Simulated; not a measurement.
CuNiO2:

```
Cu Ni O
1.0
     2.74639   -1.43237    0.00000
     2.74639    1.43237    0.00000
    -2.72488    0.00000    5.00280
Cu Ni O
1 1 2
Cartesian
  0.0000 0.0000 0.0000
  -1.3624 0.0000 2.5014
  0.3641 0.0000 3.6585
  2.4038 0.0000 1.3443
```

The cell comes from a database or a generator and needn't be the stable form of this composition.

```yaml
Program: an electronic-structure code
Task: single point
Functional: PBEsol
Potentials_or_basis: built-in PAW
Cutoff: "420 eV (not typed: the program's choice for these potentials)"
k_mesh: 11 × 11 × 6
Occupations: fermi-dirac, width 0.05 eV
Spin: collinear spin, ferromagnetic start
Starting_moments: "[0.6, 1.0, 0.0, 0.0] μB"
```

On this cell: pressure -10.8 GPa; largest force 0.509 eV/Å; net moment 1.01 μB per cell; site moments Cu -0.34; Ni +1.22; O +0.04 μB; band gap on the k mesh none (metal or under the smearing width).

The same run follows on a disturbed copy (atoms moved at random, drawn with an rms of 0.05 Å):

```
CELL_PARAMETERS angstrom
2.74639 -1.43237 0.00000
2.74639 1.43237 0.00000
-2.72488 0.00000 5.00280
ATOMIC_POSITIONS crystal
Cu 0.01474 0.98766 0.99993
Ni 0.00218 0.00843 0.50177
O 0.44325 0.43342 0.74030
O 0.57669 0.55916 0.26637
```

Question: What does the disturbed cell give?

Answer: The energy (extrapolated to zero smearing) moves by +12.1 meV/atom; pressure -10.5 GPa; largest force 0.833 eV/Å; net moment 1.01 μB per cell; site moments Cu -0.35; Ni +1.25; O +0.03, +0.04 μB; band gap on the k mesh none (metal or under the smearing width).

Forces on the atoms (eV/Å):
```
Cu  -0.029  0.216  0.197
Ni  -0.077 -0.144 -0.015
O   -0.242 -0.073 -0.794
O    0.348  0.001  0.612
```

Stress tensor (GPa, compression positive):
```
-10.76  -0.08  -0.61
 -0.08 -10.02   0.06
 -0.61   0.06 -10.57
```

Caveats: semilocal functionals often make such compounds metallic where correlation or magnetic order opens a gap, which also shifts bond lengths; the PAW data sets come from PBE, with cores solved anew for the run's functional, which leaves a small shift of forces and pressure; the starting moments weren't kept.

Of two timed runs behind this (PBEsol single point; inputs of 4 atoms), the shorter took 33 s of wall time and the longer 92 s, on one thread of Intel Xeon at 2.3 GHz. Launch command: `dft run input.yaml --threads 1 --pin off --max-ram 3584MiB --backend cpu --events-out ev --progress --plain --runs-dir out`. The hosts were shared with other jobs. The program was a development build.
